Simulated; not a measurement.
# Ionisation of Bi: one atom, several choices of relativity

How much does the choice of relativity matter for taking an electron from Bi? Both Bi ([Hg] 6p3) and Bi⁺ ([Hg] 6p2) are run for each choice.

Method: Kohn-Sham, PBE, spin-unpolarised, spherical densities. Code: a radial shooting solver on a logarithmic mesh, Libxc functionals.

### 1 Starting point

```
element       : bismuth (Z = 83)
charge        : 0
electrons     : 83
configuration : [Hg] 6p3
ion           : Bi⁺, [Hg] 6p2
choices       : non-relativistic; scalar-relativistic; Dirac, 2j+1 shares; Dirac, low j first; scalar-relativistic, finite nucleus; Dirac, 2j+1 shares, finite nucleus; Dirac, c × 0.85; Dirac, c × 3; Dirac, c × 1.5
```

### 2 non-relativistic: Bi

The run's settings:

```text
Z 83
configuration [Hg] 6p3 7s0 5f0
relativity non-relativistic
functional pbe,pbe
spin unpolarised
nucleus point
```

### 3 non-relativistic: Bi⁺

The run's settings:

```text
Z 83
configuration [Hg] 6p2
relativity non-relativistic
functional pbe,pbe
spin unpolarised
nucleus point
```

### 4 scalar-relativistic: Bi

The run's settings:

```text
Z 83
configuration [Hg] 6p3 7s0 5f0
relativity scalar-relativistic
functional pbe,pbe
spin unpolarised
nucleus point
c 137.035999084
```

### 5 scalar-relativistic: Bi⁺

The run's settings:

```text
Z 83
configuration [Hg] 6p2
relativity scalar-relativistic
functional pbe,pbe
spin unpolarised
nucleus point
c 137.035999084
```

### 6 Dirac, 2j+1 shares: Bi

The run's settings:

```text
Z 83
configuration [Hg] 6p3 7s0 5f0
relativity Dirac
functional pbe,pbe
spin unpolarised
j_filling average
nucleus point
c 137.035999084
```

### 7 Dirac, 2j+1 shares: Bi⁺

Settings, as their differences from step 6:

```diff
@@ -1,3 +1,3 @@
 Z 83
-configuration [Hg] 6p3 7s0 5f0
+configuration [Hg] 6p2
 relativity Dirac
```

### 8 Dirac, low j first: Bi

The run's settings:

```text
Z 83
configuration [Hg] 6p3 7s0 5f0
relativity Dirac
functional pbe,pbe
spin unpolarised
j_filling energy
nucleus point
c 137.035999084
```

### 9 Dirac, low j first: Bi⁺

Settings, as their differences from step 8:

```diff
@@ -1,3 +1,3 @@
 Z 83
-configuration [Hg] 6p3 7s0 5f0
+configuration [Hg] 6p2
 relativity Dirac
```

### 10 scalar-relativistic, finite nucleus: Bi

The run's settings:

```text
Z 83
configuration [Hg] 6p3 7s0 5f0
relativity scalar-relativistic
functional pbe,pbe
spin unpolarised
nucleus finite rms 5.5211 fm
c 137.035999084
```

### 11 scalar-relativistic, finite nucleus: Bi⁺

Settings, as their differences from step 10:

```diff
@@ -1,3 +1,3 @@
 Z 83
-configuration [Hg] 6p3 7s0 5f0
+configuration [Hg] 6p2
 relativity scalar-relativistic
```

### 12 Dirac, 2j+1 shares, finite nucleus: Bi

The run's settings:

```text
Z 83
configuration [Hg] 6p3 7s0 5f0
relativity Dirac
functional pbe,pbe
spin unpolarised
j_filling average
nucleus finite rms 5.5211 fm
c 137.035999084
```

### 13 Dirac, 2j+1 shares, finite nucleus: Bi⁺

Settings, as their differences from step 12:

```diff
@@ -1,3 +1,3 @@
 Z 83
-configuration [Hg] 6p3 7s0 5f0
+configuration [Hg] 6p2
 relativity Dirac
```

### 14 Dirac, c × 0.85: Bi

The run's settings:

```text
Z 83
configuration [Hg] 6p3 7s0 5f0
relativity Dirac
functional pbe,pbe
spin unpolarised
j_filling average
nucleus point
c 116.4806
```

### 15 Dirac, c × 0.85: Bi⁺

Settings, as their differences from step 14:

```diff
@@ -1,3 +1,3 @@
 Z 83
-configuration [Hg] 6p3 7s0 5f0
+configuration [Hg] 6p2
 relativity Dirac
```

### 16 Dirac, c × 3: Bi

The run's settings:

```text
Z 83
configuration [Hg] 6p3 7s0 5f0
relativity Dirac
functional pbe,pbe
spin unpolarised
j_filling average
nucleus point
c 411.108
```

### 17 Dirac, c × 3: Bi⁺

Settings, as their differences from step 16:

```diff
@@ -1,3 +1,3 @@
 Z 83
-configuration [Hg] 6p3 7s0 5f0
+configuration [Hg] 6p2
 relativity Dirac
```

### 18 Dirac, c × 1.5: Bi

The run's settings:

```text
Z 83
configuration [Hg] 6p3 7s0 5f0
relativity Dirac
functional pbe,pbe
spin unpolarised
j_filling average
nucleus point
c 205.554
```

### 19 Dirac, c × 1.5: Bi⁺

Settings, as their differences from step 18:

```diff
@@ -1,3 +1,3 @@
 Z 83
-configuration [Hg] 6p3 7s0 5f0
+configuration [Hg] 6p2
 relativity Dirac
```

What does the calculation give? Wanted: for each run, relativity; E(Bi); Δ-SCF; −ε(HOMO); <r> HOMO; error.

**Answer**, as computed:

| relativity | E(Bi) (hartree) | Δ-SCF (eV) | −ε(HOMO) (eV) | <r> HOMO (bohr) | error (eV) |
| --- | --- | --- | --- | --- | --- |
| non-relativistic | -20099.2636 | 8.029 | 4.739 | 3.112 | +0.74 |
| scalar-relativistic | -21530.7714 | 7.913 | 4.571 | 3.060 | +0.63 |
| Dirac, 2j+1 shares | -21581.4610 | 8.060 | 4.067 | 3.204 | +0.77 |
| Dirac, low j first | -21581.5303 | 6.919 | 3.709 | 3.263 | -0.37 |
| scalar-relativistic, finite nucleus | -21524.2697 | 7.915 | 4.573 | 3.060 | +0.63 |
| Dirac, 2j+1 shares, finite nucleus | -21574.8710 | 8.062 | 4.069 | 3.203 | +0.78 |
| Dirac, c × 0.85 | -22366.8957 | 8.184 | 3.782 | 3.264 | +0.90 |
| Dirac, c × 3 | -20236.8101 | 8.022 | 4.670 | 3.119 | +0.74 |
| Dirac, c × 1.5 | -20684.1387 | 8.013 | 4.456 | 3.144 | +0.73 |

In words: The NIST Atomic Spectra Database lists 7.286 eV (measured). The smallest miss is that of Dirac, low j first (-0.37 eV), the largest that of Dirac, 2j+1 shares, finite nucleus (+0.78 eV). Runs with a scaled speed of light are not ranked. The ionisation energies span 1.26 eV, the total energies of Bi 61705 eV (scaled speeds of light included): most of the change in the total cancels in the difference. From the non-relativistic level to Dirac, 2j+1 shares, finite nucleus the 1s level goes from -81023 to -90451 eV and the ionisation energy moves by +0.03 eV. Levels marked c × scale the speed of light and are no model of nature. Spin polarisation and multiplet splitting of open shells are left out at every level.

**Sources of the measured values.**

From NIST Atomic Spectra Database: ionisation energy of Bi 7.28552 eV.

Cost: 18 timed runs behind this took 0.12 to 0.21 s of wall time each (median 0.18 s), on one thread (processor not recorded).
